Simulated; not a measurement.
# CO on a Si(100) slab cut from the P6_3/mmc phase: a probe moved over the surface at fixed height

How does the energy of CO on a Si(100) slab cut from the P6_3/mmc phase (16 atoms of substrate and one adsorbate in a 2 × 1 cell) change over two coordinates at once? A grid of runs gives the map.

Method: DFT PBE+D3(BJ), scalar-relativistic, plane waves, PAW.

5 further runs of the same task are left out: 5 set aside as unsound or not needed. Runs told in other sessions of the task aren't counted.

## Step 1: The structure to begin with

The structure is hexagonal, space group P6_3/mmc (No. 194). Conventional cell: a = 3.816 Å, b = 3.816 Å, c = 6.313 Å, α = 90.00°, β = 90.00°, γ = 120.00°. Si (site symmetry 3m) is surrounded by 4 Si at 2.34 to 2.36 Å.

As a file:

```xyz
4
Lattice="3.8155 0.0000 0.0000 -1.9078 3.3043 0.0000 0.0000 0.0000 6.3129" Properties=species:S:1:pos:R:3 pbc="T T T"
Si    0.0000    2.2029    0.3983
Si    1.9078    1.1014    3.5548
Si    0.0000    2.2029    2.7581
Si    1.9078    1.1014    5.9146
```

It goes back to an entry of the Materials Project, which need not be the stable form.

It is the result of an earlier relaxation at this level (volume 19.90 Å³/atom; gap on the mesh: 0.40 eV).

## Step 2: The grid

Atoms count from 1 in the order of the input.

CO (O end down) is moved over the surface cell at a fixed height above a rigid substrate; the origin of the map has the adsorbate above Si13; the height is held at 3.70 Å.

- position of O17 along the first surface vector, from above Si13: 4 values from 0.00 to 0.75, periodic
- position of O17 along the second surface vector, from above Si13: 4 values from 0.00 to 0.75, periodic

Nothing else is relaxed. Points are written as (first, second).

The two vectors of the plane (Å): (3.816, 0.000, 0.000); (0.000, 6.313, 0.000).

Below, 8 of the grid's runs; all are launched alike.

## Step 3: Point (0/4, 2/4) of the map's two axes

The cell repeats along c, and a dipole correction in the vacuum removes the field between the copies.

input.yaml

```yaml
crystal:
  lattice:
    - [7.6310340394, 0.0, 0.0]
    - [0.0, 6.3129357895, 0.0]
    - [0.0, 0.0, 23.3818711397]
  atoms:
    - { symbol: Si, position: [0.0, 0.9369021388, 0.1710727074] }
    - { symbol: Si, position: [0.5, 0.9369021388, 0.1710727074] }
    - { symbol: Si, position: [0.0, 0.5630978612, 0.1710727074] }
    - { symbol: Si, position: [0.5, 0.5630978612, 0.1710727074] }
    - { symbol: Si, position: [0.25, 0.4369021388, 0.2181794972] }
    - { symbol: Si, position: [0.75, 0.4369021388, 0.2181794972] }
    - { symbol: Si, position: [0.25, 0.0630978612, 0.2181794972] }
    - { symbol: Si, position: [0.75, 0.0630978612, 0.2181794972] }
    - { symbol: Si, position: [0.25, 0.9332664454, 0.3129675409] }
    - { symbol: Si, position: [0.75, 0.9332664454, 0.3129675409] }
    - { symbol: Si, position: [0.25, 0.5667335546, 0.3129675409] }
    - { symbol: Si, position: [0.75, 0.5667335546, 0.3129675409] }
    - { symbol: Si, position: [0.0, 0.4266292815, 0.3520621207] }
    - { symbol: Si, position: [0.5, 0.4266292815, 0.3520621207] }
    - { symbol: Si, position: [0.0, 0.0733707185, 0.3520621207] }
    - { symbol: Si, position: [0.5, 0.0733707185, 0.3520621207] }
    - { symbol: O, position: [0.0, 0.9266292815, 0.5103043751] }
    - { symbol: C, position: [0.0, 0.9266292815, 0.5594877784] }
basis:
  ecutwfc: 420
kpoints:
  mp_grid: { grid: [4, 4, 1] }
hamiltonian:
  xc: pbe
  pseudopotentials: { kind: paw, paw: { folder: soft_1 } }
  dispersion: d3bj
scf:
  occupations: { method: gaussian, width: 0.05 }
output:
  forces: true
  eigenvalues: true
efield:
  axis: 3
  dipole_correction: true
  ramp_width: 0.04
```

Run with:

```
dft run input.yaml --threads 1 --pin off --max-ram 3072MiB --backend cpu --events-out ev --progress --plain --runs-dir out
```

Output (excerpt; [...] marks lines left out):

```text
Warning: RAYON_NUM_THREADS=1 ignored (pool sized by the plan → 1); use --threads N
[...]
Pseudopotentials: kind: paw
Pseudopotential: Si, paw, valence charge 4, recommended cutoff 420 eV (normal), <dir>
Pseudopotential: O, paw, valence charge 6, recommended cutoff 420 eV (normal), <dir>
Pseudopotential: C, paw, valence charge 4, recommended cutoff 420 eV (normal), <dir>
Functional definition: PBE
[...]
Crystal: 18 atoms, lattice volume = 1126.404 Å³
Basis set: ecut = 420 eV, 22067 PW (Γ), exchange–correlation on 108×90×320 points (8 copies of the dense FFT grid, shifted against one another)
Bands: 55, of which v1, the nominal top of the filled ones, is band 37 counted from 1 (36 counted from 0)
Symmetry: 2 space group operations
Space group: Pm (ITA 6), of the structure as read, at distance tolerance 1.0e-4 Å
k-points: 9 of 16 (time reversal used)
[...]
SCF iter   1: F=—  HF=-10989.005141 eV  |F-HF|=—  |Δ(HF+E_count)|=         —  Δρ=3.01e-2  dr2=1.23e1  ethr=3.10e-3  p=0.000 e·Å  D=1.99e-7 V/Å  ΔV_dip=-0.00 eV  dr2_dipole=6.18e-4  V_vac-E_F(+/−)=6.14/6.14 eV  ⟨swp⟩=9.3  Hψ=3081  notcnv=0  defer=23
[...]
SCF iter  11: F=-10985.818795 eV  HF=-10985.818795 eV  |F-HF|=1.57e-8  |Δ(HF+E_count)|=   2.59e-7  Δρ=1.12e-6  dr2=2.52e-8  ethr=1.35e-10  p=0.010 e·Å  D=1.64e-3 V/Å  ΔV_dip=-0.04 eV  dr2_dipole=3.45e-12  V_vac-E_F(+/−)=4.69/4.73 eV  ⟨swp⟩=21.7  Hψ=4071  notcnv=0
[...]
SCF converged after 11 iterations
Free energy (F): -10985.818795 eV
[...]
E sigma→0 (E₀):  -10985.816527 eV
Entropy (-TS):   -0.004536 eV (-0.252 meV/atom)
Fermi energy:    -1.385794 eV
Dipole field:    D = 0.001639 V/Å  (p = 0.010203 e·Å, saw-weighted, corrected)
Work function:   Φ+ = 4.6892 eV   Φ− = 4.7276 eV
Levels:          The Fermi level and band energies are counted from a zero that moves with the ramp; work functions are not
[...]
--- Forces (eV/Å), atoms counted from 1 ---
  atom   1  Si     0.00000000    -0.78071008     0.62178674
  atom   2  Si     0.00000000    -0.78199883     0.61910866
  atom   3  Si     0.00000000     0.77988407     0.62216932
  atom   4  Si     0.00000000     0.78376838     0.62783558
  atom   5  Si     0.00052291     0.01593331    -0.59078803
  atom   6  Si    -0.00052291     0.01593331    -0.59078803
  atom   7  Si    -0.00292222    -0.01430070    -0.58806415
  atom   8  Si     0.00292222    -0.01430070    -0.58806415
[...]
--- Band table (eV; the first three rows and the last of 9) ---
[...]
```

It took 54 s on 1 thread of Arm Neoverse V2, shared host; peak memory 1 GiB.

Read from this run: work function 4.69 eV (top face), 4.73 eV (bottom face); dipole along +c 0.010 e·Å per cell.

## Step 4: Grid point (2/4, 0/4) of the map's two axes

input.yaml: that of step 3 with these lines changed.

```diff
@@ -22,4 +22,4 @@
     - { symbol: Si, position: [0.5, 0.0733707185, 0.3520621207] }
-    - { symbol: O, position: [0.0, 0.9266292815, 0.5103043751] }
-    - { symbol: C, position: [0.0, 0.9266292815, 0.5594877784] }
+    - { symbol: O, position: [0.25, 0.4266292815, 0.5103043751] }
+    - { symbol: C, position: [0.25, 0.4266292815, 0.5594877784] }
 basis:
```

Run with:

```
dft run input.yaml --threads 1 --pin off --max-ram 3072MiB --backend cpu --events-out ev --progress --plain --runs-dir out
```

Output (excerpt; [...] marks lines left out):

```text
Warning: RAYON_NUM_THREADS=1 ignored (pool sized by the plan → 1); use --threads N
[...]
Pseudopotentials: kind: paw
Pseudopotential: Si, paw, valence charge 4, recommended cutoff 420 eV (normal), <dir>
Pseudopotential: O, paw, valence charge 6, recommended cutoff 420 eV (normal), <dir>
Pseudopotential: C, paw, valence charge 4, recommended cutoff 420 eV (normal), <dir>
Functional definition: PBE
[...]
Crystal: 18 atoms, lattice volume = 1126.404 Å³
Basis set: ecut = 420 eV, 22067 PW (Γ), exchange–correlation on 108×90×320 points (8 copies of the dense FFT grid, shifted against one another)
Bands: 55, of which v1, the nominal top of the filled ones, is band 37 counted from 1 (36 counted from 0)
Symmetry: 2 space group operations
Space group: Pm (ITA 6), of the structure as read, at distance tolerance 1.0e-4 Å
k-points: 9 of 16 (time reversal used)
[...]
SCF converged after 11 iterations
Free energy (F): -10985.824408 eV
[...]
E sigma→0 (E₀):  -10985.822178 eV
Entropy (-TS):   -0.004459 eV (-0.248 meV/atom)
Fermi energy:    -1.393747 eV
Dipole field:    D = 0.000828 V/Å  (p = 0.005157 e·Å, saw-weighted, corrected)
Work function:   Φ+ = 4.7082 eV   Φ− = 4.7276 eV
Levels:          The Fermi level and band energies are counted from a zero that moves with the ramp; work functions are not
[...]
--- Forces (eV/Å), atoms counted from 1 ---
  atom   1  Si     0.00092528    -0.78079506     0.62412746
  atom   2  Si    -0.00092528    -0.78079506     0.62412746
  atom   3  Si    -0.00070735     0.78045694     0.62113436
  atom   4  Si     0.00070735     0.78045694     0.62113436
  atom   5  Si     0.00000000     0.01438649    -0.58836759
  atom   6  Si     0.00000000     0.01510826    -0.58929603
  atom   7  Si     0.00000000    -0.01588087    -0.59101111
  atom   8  Si     0.00000000    -0.01497462    -0.59142491
[...]
--- Band table (eV; the first three rows and the last of 9) ---
[...]
```

Run time: 54 s. Hardware: 1 thread of Arm Neoverse V2, shared host; peak memory 1 GiB.

This gives work function 4.71 eV (top face), 4.73 eV (bottom face); dipole along +c 0.005 e·Å per cell.

## Step 5: The run at (2/4, 2/4) of the map's two axes

input.yaml: that of step 4 with these lines changed.

```diff
@@ -22,4 +22,4 @@
     - { symbol: Si, position: [0.5, 0.0733707185, 0.3520621207] }
-    - { symbol: O, position: [0.25, 0.4266292815, 0.5103043751] }
-    - { symbol: C, position: [0.25, 0.4266292815, 0.5594877784] }
+    - { symbol: O, position: [0.25, 0.9266292815, 0.5103043751] }
+    - { symbol: C, position: [0.25, 0.9266292815, 0.5594877784] }
 basis:
```

Run with:

```
dft run input.yaml --threads 1 --pin off --max-ram 3072MiB --backend cpu --events-out ev --progress --plain --runs-dir out
```

Output (excerpt; [...] marks lines left out):

```text
Warning: RAYON_NUM_THREADS=1 ignored (pool sized by the plan → 1); use --threads N
[...]
Pseudopotentials: kind: paw
Pseudopotential: Si, paw, valence charge 4, recommended cutoff 420 eV (normal), <dir>
Pseudopotential: O, paw, valence charge 6, recommended cutoff 420 eV (normal), <dir>
Pseudopotential: C, paw, valence charge 4, recommended cutoff 420 eV (normal), <dir>
Functional definition: PBE
[...]
Crystal: 18 atoms, lattice volume = 1126.404 Å³
Basis set: ecut = 420 eV, 22067 PW (Γ), exchange–correlation on 108×90×320 points (8 copies of the dense FFT grid, shifted against one another)
Bands: 55, of which v1, the nominal top of the filled ones, is band 37 counted from 1 (36 counted from 0)
Symmetry: 2 space group operations
Space group: Pm (ITA 6), of the structure as read, at distance tolerance 1.0e-4 Å
k-points: 9 of 16 (time reversal used)
[...]
SCF converged after 11 iterations
Free energy (F): -10985.824658 eV
[...]
E sigma→0 (E₀):  -10985.822434 eV
Entropy (-TS):   -0.004447 eV (-0.247 meV/atom)
Fermi energy:    -1.397432 eV
Dipole field:    D = 0.000552 V/Å  (p = 0.003436 e·Å, saw-weighted, corrected)
Work function:   Φ+ = 4.7152 eV   Φ− = 4.7281 eV
Levels:          The Fermi level and band energies are counted from a zero that moves with the ramp; work functions are not
[...]
--- Forces (eV/Å), atoms counted from 1 ---
  atom   1  Si    -0.00082129    -0.78166107     0.62137571
  atom   2  Si     0.00082129    -0.78166107     0.62137571
  atom   3  Si     0.00073084     0.78186584     0.62391032
  atom   4  Si    -0.00073084     0.78186584     0.62391032
  atom   5  Si     0.00000000     0.01619715    -0.59012993
  atom   6  Si     0.00000000     0.01522291    -0.59084962
  atom   7  Si     0.00000000    -0.01497543    -0.58688849
  atom   8  Si     0.00000000    -0.01522263    -0.58884851
[...]
--- Band table (eV; the first three rows and the last of 9) ---
[...]
```

It took 53 s on 1 thread of Arm Neoverse V2, shared host; peak memory 1 GiB.

Read from this run: work function 4.72 eV.

## Step 6: Point (0/4, 1/4) of the map's two axes

input.yaml: that of step 5 with these lines changed.

```diff
@@ -22,4 +22,4 @@
     - { symbol: Si, position: [0.5, 0.0733707185, 0.3520621207] }
-    - { symbol: O, position: [0.25, 0.9266292815, 0.5103043751] }
-    - { symbol: C, position: [0.25, 0.9266292815, 0.5594877784] }
+    - { symbol: O, position: [0.0, 0.6766292815, 0.5103043751] }
+    - { symbol: C, position: [0.0, 0.6766292815, 0.5594877784] }
 basis:
```

Run with:

```
dft run input.yaml --threads 1 --pin off --max-ram 3072MiB --backend cpu --events-out ev --progress --plain --runs-dir out
```

Output (excerpt; [...] marks lines left out):

```text
[...]
SCF converged after 11 iterations
Free energy (F): -10985.822296 eV
[...]
E sigma→0 (E₀):  -10985.820016 eV
Entropy (-TS):   -0.004559 eV (-0.253 meV/atom)
Fermi energy:    -1.393293 eV
Dipole field:    D = 0.000951 V/Å  (p = 0.005918 e·Å, saw-weighted, corrected)
Work function:   Φ+ = 4.7058 eV   Φ− = 4.7280 eV
Levels:          The Fermi level and band energies are counted from a zero that moves with the ramp; work functions are not
[...]
--- Forces (eV/Å), atoms counted from 1 ---
  atom   1  Si     0.00000000    -0.78105812     0.62219784
  atom   2  Si     0.00000000    -0.78363685     0.62550401
  atom   3  Si     0.00000000     0.78144204     0.62201995
  atom   4  Si     0.00000000     0.78288476     0.62165467
  atom   5  Si    -0.00180390     0.01483165    -0.58857404
  atom   6  Si     0.00180390     0.01483165    -0.58857404
  atom   7  Si    -0.00027309    -0.01555683    -0.58995279
  atom   8  Si     0.00027309    -0.01555683    -0.58995279
[...]
--- Band table (eV; the first three rows and the last of 9) ---
[...]
```

Wall time 54 s (1 thread of Arm Neoverse V2, shared host); peak memory 1 GiB.

Read from this run: work function 4.71 eV (top face), 4.73 eV (bottom face); dipole along +c 0.006 e·Å per cell.

[end of part 1 of 2]
